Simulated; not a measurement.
# InSb: a In vacancy, part 3 of 4

What does a In vacancy do to the electrons of InSb? The defect is relaxed in a supercell and its densities are compared with the perfect crystal's.

DFT PBE, scalar-relativistic, plane waves, PAW.

### 4 The neutral defect

The input, input.yaml:

```yaml
crystal:
  lattice:
    - [0.0, 8.005246, 7.616298]
    - [0.0, -8.005246, 7.616298]
    - [13.875285, 0.0, -7.616298]
  atoms:
    - { symbol: In, position: [0.5760860939, 0.9107583142, -3.6762e-05] }
    - { symbol: In, position: [0.3958415421, 0.2487458078, 0.1613287312] }
    - { symbol: In, position: [0.9063623905, 0.7304595073, 0.1555136587] }
    - { symbol: In, position: [0.7424106403, 0.0765571781, 0.3280726854] }
    - { symbol: In, position: [0.2374961317, 0.5673805498, 0.3227392233] }
    - { symbol: In, position: [0.0773796846, 0.9131274403, 0.5013107537] }
    - { symbol: In, position: [0.5761440112, 0.4118270824, 0.4986725551] }
    - { symbol: In, position: [0.4142219734, 0.7484328547, 0.6719152513] }
    - { symbol: In, position: [0.9146190821, 0.2445719422, 0.6771622526] }
    - { symbol: In, position: [0.7506988448, 0.5749762488, 0.8445427806] }
    - { symbol: In, position: [0.234629387, 0.0874308505, 0.8386914221] }
    - { symbol: In, position: [0.6778731151, 0.3393894103, 1.0021e-06] }
    - { symbol: In, position: [0.1648010567, 0.8083391793, -9.1433e-05] }
    - { symbol: In, position: [1.0053711328, 0.170975385, 0.1608586403] }
    - { symbol: In, position: [0.4753432111, 0.6495445491, 0.1538443964] }
    - { symbol: In, position: [0.3251948778, 0.9896101477, 0.3292446237] }
    - { symbol: In, position: [0.8277911371, 0.4930426317, 0.3305149527] }
    - { symbol: In, position: [0.6618932394, 0.8278395639, 0.4999877641] }
    - { symbol: In, position: [0.1620559872, 0.3279111169, 0.4999580019] }
    - { symbol: In, position: [0.9959151225, 0.660334351, 0.6707548332] }
    - { symbol: In, position: [0.4973397505, 0.162484885, 0.6694667795] }
    - { symbol: In, position: [0.3212841488, 0.4955533749, 0.8460820072] }
    - { symbol: In, position: [0.8445808934, 1.010162807, 0.8389953829] }
    - { symbol: Sb, position: [0.7611366821, 0.0986039911, -9.72631e-05] }
    - { symbol: Sb, position: [0.2178021127, 0.5549806459, -1.0256e-06], spin: 0.2 }
    - { symbol: Sb, position: [0.0910643708, 0.9322509415, 0.163944304] }
    - { symbol: Sb, position: [0.5952614586, 0.4276682567, 0.1614173695] }
    - { symbol: Sb, position: [0.4288522221, 0.7602912528, 0.3309784255] }
    - { symbol: Sb, position: [0.9333794321, 0.2620794479, 0.3274295122] }
    - { symbol: Sb, position: [0.7663532084, 0.5980317826, 0.5000265417] }
    - { symbol: Sb, position: [0.2663572048, 0.0979681013, 0.4999887935] }
    - { symbol: Sb, position: [0.0977910354, 0.4291834331, 0.6689173247] }
    - { symbol: Sb, position: [0.6058219976, 0.9344742585, 0.6724980235] }
    - { symbol: Sb, position: [0.4338403778, 0.2662472955, 0.8385447199] }
    - { symbol: Sb, position: [0.926963552, 0.7682834864, 0.8359836172] }
    - { symbol: Sb, position: [0.3428097252, 0.0093172412, 8.3546e-06] }
    - { symbol: Sb, position: [0.899459928, 0.4955752964, 7.6656e-06], spin: 0.2 }
    - { symbol: Sb, position: [0.6769191683, 0.836179077, 0.1634452061] }
    - { symbol: Sb, position: [0.1632517018, 0.3614157444, 0.1350378381], spin: 0.2 }
    - { symbol: Sb, position: [0.0151137671, 0.6827538182, 0.3316042024] }
    - { symbol: Sb, position: [0.5102278386, 0.1808062544, 0.3277931475] }
    - { symbol: Sb, position: [0.3465824545, 0.5176828894, 0.4982603436] }
    - { symbol: Sb, position: [0.8481591681, 0.0192641644, 0.5016935129] }
    - { symbol: Sb, position: [0.6834428852, 0.3512685787, 0.6683945409] }
    - { symbol: Sb, position: [0.1823306043, 0.8530333344, 0.6722047728] }
    - { symbol: Sb, position: [0.0282355374, 0.2264431437, 0.8649091869], spin: 0.2 }
    - { symbol: Sb, position: [0.5132912032, 0.6726346102, 0.8365104711] }
magnetization:
  spin_polarized: true
basis:
  ecutwfc: 420
  fft_grid_basis: typed
kpoints:
  mp_grid: { grid: [1, 1, 1] }
hamiltonian:
  xc: pbe
  pseudopotentials: { kind: paw }
scf:
  occupations: { method: gaussian, width: 0.05 }
output:
  forces: true
  stress: false
  eigenvalues: true
  bader: true
  write_density: true
  volumetric_format: npy
  populations: true
```

Started as:

```console
$ dft run input.yaml --threads 8 --pin off --max-ram 16384MiB --backend cpu --events-out ev --progress --plain --runs-dir out
```

The log of the run:

```text
Warning: RAYON_NUM_THREADS=8 ignored (pool sized by the plan → 8); use --threads N
Engine: dft, x86_64-unknown-linux-gnu
Pseudopotentials: kind: paw
Pseudopotential: In, paw, valence charge 13, recommended cutoff 420 eV (normal), In.paw
Pseudopotential: Sb, paw, valence charge 15, recommended cutoff 420 eV (normal), Sb.paw
Functional definition: PBE
  parameter kappa = 0.804
  parameter beta = 0.06672455060314922
  exchange = pbe_x(kappa = kappa, mu = beta*pi^2/3)
  correlation = pbe_c(beta = beta)
Crystal: 47 atoms, lattice volume = 1691.962 Å³
Basis set: ecut = 420 eV, 33113 PW (Γ), exchange–correlation on 150×150×216 points (8 copies of the dense FFT grid, shifted against one another)
Bands: 396, of which v1, the nominal top of the filled ones, is band 330 counted from 1 (329 counted from 0)
Symmetry: 1 space group operations
Space group: P1 (ITA 1), of the structure as read, at distance tolerance 1.2e-4 Å
Magnetic group: BNS 1.1 (UNI 1), of the structure as read, at distance tolerance 1.2e-4 Å
k-points: 1
Non-local potential: In, projectors of the file, l = 0: 2, l = 1: 2, l = 2: 2, l = 3: 2
Non-local potential: Sb, projectors of the file, l = 0: 2, l = 1: 2, l = 2: 2, l = 3: 2
PAW form: soft (Blöchl's): semilocal exchange-correlation on the pseudo side does not see the compensation charge
PAW one-centre angular grid: In, 590 points (default); XC on 64 Gauss nodes
PAW one-centre angular grid: Sb, 590 points (default); XC on 64 Gauss nodes
Initial density: superposition of atomic densities (chi_scale 0.1, normalization cell)
Starting moments: Σ|m| = 0.8 μB on 4 of 47 sites
Initial wavefunctions: pseudopotential atomic-orbital guess
Functional: x = pbe(κ = 0.804, μ = 0.2195149727645171), c = pbe(β = 0.06672455060314922)
iter 1 solved again at ethr=1.28e-3 eV; its pass at ethr=3.10e-3 eV (dr2=8.45e0 eV) is discarded
SCF iter   1: F=—  HF=-284383.315544 eV  |F-HF|=—  |Δ(HF+E_count)|=         —  Δρ=1.02e-2 (↑1.02e-2 ↓1.01e-2)  dr2=8.43e0  dr2_m=1.21e-1  M=0.145 μB ∫|m|=0.204 μB  β_m=0.30  ethr=1.28e-3  ⟨swp⟩=2.0  Hψ=4068  notcnv=0
preconditioner: auto → Kerker (q_TF=auto, 2.332 Å⁻¹)  [metal: Δε(μ)=0.013 eV  Ē_g=12.568 eV  σ=0.050 eV  W_gap=0.15  n_scr=362 (ndim 8)  ℏωp=18.5 eV  f_vac=0.037  D(μ)=22.20/eV (n_scr^D=102)]
spin=Collinear: Kerker preconditioning applied to the charge; magnetization (m = ρ↑ − ρ↓) channel mixes plain (no charge-response kernel on spin).
SCF iter   2: F=—  HF=-284382.554556 eV  |F-HF|=—  |Δ(HF+E_count)|=   7.61e-1  Δρ=7.99e-3 (↑7.98e-3 ↓7.99e-3)  dr2=5.18e0  dr2_m=6.02e-2  M=0.134 μB ∫|m|=0.182 μB  β_m=0.30  ethr=1.28e-3  ⟨swp⟩=1.5  Hψ=794  notcnv=0
[... 6 lines left out ...]
spin-set hold released at iteration 7 (site moments contracting): the magnetisation degrees of freedom join the quasi-Newton model from the next iteration; the mixer history was flushed
[... 9 lines left out ...]
SCF iter  17: F=—  HF=-284381.894277 eV  |F-HF|=—  |Δ(HF+E_count)|=   6.25e-8  Δρ=4.98e-7 (↑4.81e-7 ↓4.98e-7)  dr2=1.68e-9  dr2_m=3.59e-9  M=0.003 μB ∫|m|=0.004 μB  β_m=1.00  ethr=1.09e-12  ⟨swp⟩=4.0  Hψ=2121  notcnv=0
SCF iter  18: F=—  HF=-284381.894277 eV  |F-HF|=—  |Δ(HF+E_count)|=   4.13e-8  Δρ=2.39e-7 (↑2.15e-7 ↓2.39e-7)  dr2=9.29e-10  dr2_m=7.06e-10  M=0.001 μB ∫|m|=0.002 μB  β_m=1.00  ethr=1.00e-12  ⟨swp⟩=4.0  Hψ=2200  notcnv=0
SCF iter  19: F=-284381.894277 eV  HF=-284381.894277 eV  |F-HF|=0.00e0  |Δ(HF+E_count)|=   1.03e-8  Δρ=7.58e-8 (↑6.94e-8 ↓7.58e-8)  dr2=4.16e-10  dr2_m=4.71e-11  M=0.000 μB ∫|m|=0.000 μB  ethr=1.00e-12  ⟨swp⟩=3.0  Hψ=1650  notcnv=0
SCF 1 converged in 19 iterations: F = -284381.894277 eV  dr2 = 4.16e-10
WARN: the starting moments were not kept: the SCF closed with an absolute magnetisation of 4.2e-4 μB, where they sum to 0.8 μB in size (4 sites). That is at most 0.1 of that sum. Measured as dr2_m measures the in/out step, that magnetisation stands 1.4e-9 eV from none, at or under the dr2_threshold of 1.0e-7 eV: it is no larger than a step whose dr2_m would equal this threshold. The system may hold no moment; this SCF shows only that its start led to no more than that. To try another start: raise the starting moments (crystal.atoms[].spin, magnetization.per_species, magnetization.initial_magnetization, or on a non-collinear deck that types none of these the spinor_matrix: blocks that start its atoms; where the total moment is fixed, keep their sum and leave initial_magnetization as it is; typed ones take the place of any that the run laid by itself, positive ones on a crystal's lanthanoids without a Hubbard term where scf.initial_density.shell_occupations: [] is typed) or, if the notice of its spin-set hold's release reads "site moments contracting" or "site moments show no strong build", lengthen the hold (scf.mixing.spin_hold: { on: { confirm: 4 } }). Each may lead to a state that holds a moment. A second SCF, from the converged charge density, with the starting moments and any scf.initial_density.shell_occupations laid on it anew, would have followed, and was not run: the deck does not ask for one (magnetization.retry_lost_moments is false, the default). To let it run, set magnetization.retry_lost_moments: true and run the deck again, where that key's refused combinations let it; where memory then withholds it, that run's warning says so.
SCF converged after 19 iterations
Magnetization: 0.0004 μB (329.5002 up, 329.4998 down)
Absolute magnetization: 0.0004 μB (∫|ρ↑−ρ↓|, with the PAW one-centre terms)
Spin contamination: 0.0000 ħ² per cell (⟨S²⟩ above its minimum at these occupations)
Per-site moments (μB) at R_I (Å): [(2.754151558879255e-6, 1.1717632253239212), (1.857137751730199e-6, 1.183695651853547), (1.5742725584003015e-6, 1.1823996897527735), (1.4837831802915964e-6, 1.1811282803616314), (1.8585945065516277e-6, 1.1743301825392565), (1.4857755292156367e-6, 1.1733773335023903), (1.4917772995861364e-6, 1.1733854853767742), (1.4796015477195788e-6, 1.1812359579252223), (1.854560495857575e-6, 1.174515990267773), (1.565227528306756e-6, 1.1821907338672275), (1.861011716507615e-6, 1.1836243545196397), (1.7761278776638899e-6, 1.1788322849272868), (3.203103083732912e-6, 1.1916469285928808), (1.7568407857648173e-6, 1.1783548779261954), (2.5673516063036064e-6, 1.1807504701375646), (7.30793934616993e-7, 1.1701641656688744), (1.1760945242775518e-6, 1.176016973419157), (9.86163688550162e-7, 1.1719942651847468), (9.840458373152262e-7, 1.1722234567599807), (7.299895954803624e-7, 1.1703716177982366), (1.1743214686918075e-6, 1.1761070971112357), (2.5596447738979944e-6, 1.1806657592084142), (1.7509560012421574e-6, 1.1783631301217343), (7.072801947162753e-6, 1.1717632253239212), (2.0719706913215308e-5, 1.1916469285928808), (4.172064472909836e-6, 1.1783548779261954), (3.6523802757402916e-6, 1.1807504701375646), (2.633576838283327e-6, 1.1701641656688744), (1.6076991216868965e-6, 1.176016973419157), (1.6285026314058352e-6, 1.1719942651847468), (1.6217384116549707e-6, 1.1722234567599807), (2.637544168767461e-6, 1.1703716177982366), (1.6039915878156024e-6, 1.1761070971112357), (3.653765436775866e-6, 1.1806657592084142), (4.160127203215473e-6, 1.1783631301217343), (1.4588306924832805e-5, 1.174724725224655), (8.231034641552084e-6, 1.1968377111162254), (1.3523828932328924e-5, 1.1819160386589798), (8.991150294685013e-6, 1.1870170470101835), (6.696749294221396e-6, 1.1743301825392565), (5.789883235546222e-6, 1.1811282803616314), (6.341133384140368e-6, 1.1733854853767742), (6.342344035390203e-6, 1.1733773335023903), (6.689127782206006e-6, 1.174515990267773), (5.783781058988712e-6, 1.1812359579252223), (8.976310335836351e-6, 1.187405207299018), (1.352274448009409e-5, 1.1819212780648063)]
Free energy (F): -284381.894277 eV
Harris-Foulkes:  -284381.894277 eV  (|F-HF|=0.00e0)
Internal energy: -284381.866067 eV  (E = F + TS)
E sigma→0 (E₀):  -284381.880172 eV
Entropy (-TS):   -0.028210 eV (-0.600 meV/atom)
Fermi energy:    6.729231 eV
--- Per-component energies (eV) ---
  E_band       = -6589.882947
  E_kinetic    = 10530.047012
  E_local      = -76719.458713  (includes V_loc(G=0)·N_el)
  E_nonlocal   = 17134.239797
  E_hartree    = 32945.297398
  E_xc         = -8260.706166
  E_vxc        = -4574.146815  (∫ρ·V_xc dr)
  E_paw        = -205372.070875  (= ΣΔE_a)
  E_vpaw       = -18851.158750  (= ΣTr[D̂ρ^β])
  E_aug_tail   = 0.000556  (compensation charges beyond the density's cutoff)
  E_ewald      = -54639.215076
  E_smearing   = -0.028210  (= −TS)
  E_closure    = 0.000000  (closes the sum)
  Σ components = -284381.894277   (vs F -284381.894277, Δ=0.00e0)
--- Forces (eV/Å), atoms counted from 1 ---
  atom   1  In     0.00000600    -0.00240799    -0.02574273
  atom   2  In    -0.00900344     0.02889606     0.01015094
  atom   3  In     0.01401630    -0.01937253    -0.00344549
  atom   4  In    -0.01228910     0.00049211     0.00011864
  atom   5  In     0.01845977    -0.01754730     0.00478238
  atom   6  In     0.01132729    -0.00692909    -0.00214507
  atom   7  In    -0.01362373    -0.00787926    -0.00413813
  atom   8  In     0.01300336    -0.00155010    -0.00190016
  atom   9  In    -0.01824198    -0.01879487     0.00450325
  atom  10  In    -0.01385955    -0.01669511    -0.00120795
  atom  11  In     0.00935099     0.02566685     0.00772670
  atom  12  In    -0.00068692    -0.01169465    -0.01983452
  atom  13  In     0.00131428    -0.01458055    -0.01103394
  atom  14  In    -0.00916689    -0.00464110    -0.01944218
  atom  15  In     0.02224134     0.00956625    -0.00051794
  atom  16  In    -0.00339901     0.00390166     0.01323055
  atom  17  In     0.01075276     0.00200313    -0.00177640
  atom  18  In    -0.00034247     0.01478742     0.01110807
  atom  19  In    -0.00063407     0.01490319     0.00893976
  atom  20  In     0.00347940     0.00667207     0.01245747
  atom  21  In    -0.01069074     0.00229912    -0.00207334
  atom  22  In    -0.02201669     0.01010221     0.00240678
  atom  23  In     0.00913755    -0.00559705    -0.02308345
  atom  24  Sb    -0.00033662     0.00114968     0.01074671
  atom  25  Sb     0.00114546     0.00034606     0.02917680
  atom  26  Sb     0.00737502     0.00600737    -0.00324799
  atom  27  Sb    -0.00475136    -0.01182741    -0.01663184
  atom  28  Sb    -0.01281291    -0.00335100    -0.00324794
  atom  29  Sb     0.00632733     0.00517700    -0.00316580
  atom  30  Sb    -0.00135345    -0.00101782     0.00530899
  atom  31  Sb    -0.00091796    -0.00471762     0.00414053
  atom  32  Sb     0.00956943    -0.00596294    -0.00131080
  atom  33  Sb    -0.00160489     0.00276883     0.00224807
  atom  34  Sb     0.00531670    -0.00990317    -0.01496192
  atom  35  Sb    -0.00690868     0.00578668    -0.00477306
  atom  36  Sb    -0.00009550    -0.00623950     0.02812946
  atom  37  Sb    -0.00108979    -0.00246839    -0.00793052
  atom  38  Sb     0.00604589    -0.00592332     0.02818902
  atom  39  Sb     0.01804535     0.00593210    -0.01017823
  atom  40  Sb    -0.00323343     0.00472790     0.00262286
  atom  41  Sb     0.01885219    -0.00504814    -0.00749178
  atom  42  Sb    -0.00767219     0.01270293    -0.00647450
  atom  43  Sb     0.00671197     0.01138911    -0.00280859
  atom  44  Sb     0.00526466     0.00996920     0.00077501
  atom  45  Sb    -0.01885935    -0.00202256    -0.00684155
  atom  46  Sb    -0.01865794     0.00828471    -0.00858026
  atom  47  Sb    -0.00549876    -0.00736140     0.02727144
  max |Σ_I F_I| component: 4.74e-5 eV/Å
--- Band table (eV) ---
[... 2 lines left out ...]
--- Löwdin populations: 47 sites ---
  site symbol       q [e]    m [muB]
     0     In     13.0519     0.0000
     1     In     13.0540     0.0000
     2     In     13.0528     0.0000
     3     In     13.0371     0.0000
     4     In     13.0545     0.0000
     5     In     13.0435     0.0000
     6     In     13.0435     0.0000
     7     In     13.0371     0.0000
     8     In     13.0545     0.0000
     9     In     13.0528     0.0000
    10     In     13.0540     0.0000
    11     In     13.0711     0.0000
    12     In     13.0832     0.0000
    13     In     13.0684     0.0000
    14     In     13.0787     0.0000
    15     In     13.0536     0.0000
    16     In     13.0569     0.0000
    17     In     13.0523     0.0000
    18     In     13.0522     0.0000
    19     In     13.0536     0.0000
    20     In     13.0569     0.0000
    21     In     13.0788     0.0000
    22     In     13.0683     0.0000
    23     Sb     14.9041     0.0000
    24     Sb     14.9274     0.0000
    25     Sb     14.8976     0.0000
    26     Sb     14.8974     0.0000
    27     Sb     14.9029     0.0000
    28     Sb     14.8949     0.0000
    29     Sb     14.8994     0.0000
    30     Sb     14.8995     0.0000
    31     Sb     14.9029     0.0000
    32     Sb     14.8949     0.0000
    33     Sb     14.8974     0.0000
    34     Sb     14.8976     0.0000
    35     Sb     14.8988     0.0000
    36     Sb     14.9484     0.0000
    37     Sb     14.8901     0.0000
    38     Sb     14.9467     0.0000
    39     Sb     14.9091     0.0000
    40     Sb     14.9010     0.0000
    41     Sb     14.9006     0.0000
    42     Sb     14.9006     0.0000
    43     Sb     14.9091     0.0000
    44     Sb     14.9010     0.0000
    45     Sb     14.9467     0.0000
    46     Sb     14.8900     0.0000
  spilling = 0.001415 (of n_electrons = 659.000000)
--- Bader charges: 47 sites ---
  site symbol  charge [e]  shift [e]    m [muB]
     0     In      0.4162     0.0001     0.0000
     1     In      0.4042     0.0001     0.0000
     2     In      0.4048     0.0000     0.0000
     3     In      0.4303     0.0001     0.0000
     4     In      0.4063     0.0001     0.0000
     5     In      0.4275     0.0001     0.0000
     6     In      0.4275     0.0001     0.0000
     7     In      0.4303     0.0001     0.0000
     8     In      0.4063     0.0001     0.0000
     9     In      0.4048     0.0000     0.0000
    10     In      0.4042     0.0001     0.0000
    11     In      0.3860     0.0001     0.0000
    12     In      0.3662     0.0000     0.0000
    13     In      0.3882     0.0001     0.0000
    14     In      0.3779     0.0000     0.0000
    15     In      0.4159     0.0001     0.0000
    16     In      0.4098     0.0001     0.0000
    17     In      0.4170     0.0001     0.0000
    18     In      0.4171     0.0001     0.0000
    19     In      0.4159     0.0001     0.0000
    20     In      0.4098     0.0001     0.0000
    21     In      0.3779     0.0000     0.0000
    22     In      0.3882     0.0001     0.0000
    23     Sb     -0.4206     0.0001     0.0000
    24     Sb     -0.2297     0.0000     0.0000
    25     Sb     -0.4091     0.0001     0.0000
    26     Sb     -0.4078     0.0001     0.0000
    27     Sb     -0.4183     0.0001     0.0000
    28     Sb     -0.3996     0.0001     0.0000
    29     Sb     -0.4119     0.0001     0.0000
    30     Sb     -0.4119     0.0001     0.0000
    31     Sb     -0.4184     0.0001     0.0000
    32     Sb     -0.3995     0.0001     0.0000
    33     Sb     -0.4079     0.0001     0.0000
    34     Sb     -0.4090     0.0001     0.0000
    35     Sb     -0.4211     0.0001     0.0000
    36     Sb     -0.2804     0.0000     0.0000
    37     Sb     -0.4000     0.0001     0.0000
    38     Sb     -0.2891     0.0000     0.0000
    39     Sb     -0.4314     0.0001     0.0000
    40     Sb     -0.4112     0.0001     0.0000
    41     Sb     -0.4119     0.0001     0.0000
    42     Sb     -0.4119     0.0001     0.0000
    43     Sb     -0.4314     0.0001     0.0000
    44     Sb     -0.4112     0.0001     0.0000
    45     Sb     -0.2891     0.0000     0.0000
    46     Sb     -0.3999     0.0001     0.0000
  estimated error of the sums over rays = 4.2e-4 e
```

Wall time 79 s (8 threads of Intel Xeon Platinum 8488C (Sapphire Rapids), shared host); peak memory 3.8 GiB.

Density of the defect cell less that of the perfect one in a lattice plane of the grid's cell (edges 11.05 and 11.05 Å, at 0.000 of the third edge), which holds In and Sb.

Ten even steps from ' ' (-15.88 e/Å³) to '@' (18.20 e/Å³):
```
================================================
================================================
======----======================================
========++++====================================
========++======================================
================================================
============----================================
==========++  ..================================
========++@@**==========================::--++==
==========++++========================--  ++@@++
==--::--==================================++++==
==::..--========================================
====--==========================++++============
==============================----==============
================================================
================================================
================================================
================================================
================================================
==============++++==============================
```
Columns run along the first of these edges and rows up along the second, over one cell in 24 and 20 even steps from the bottom left corner. Atoms in the plane (fractional): In at (0.58, 0.91), In at (0.68, 0.34), In at (0.16, 0.81), Sb at (0.76, 0.10), Sb at (0.22, 0.55), Sb at (0.34, 0.01), Sb at (0.90, 0.50).

[end of part 3 of 4]
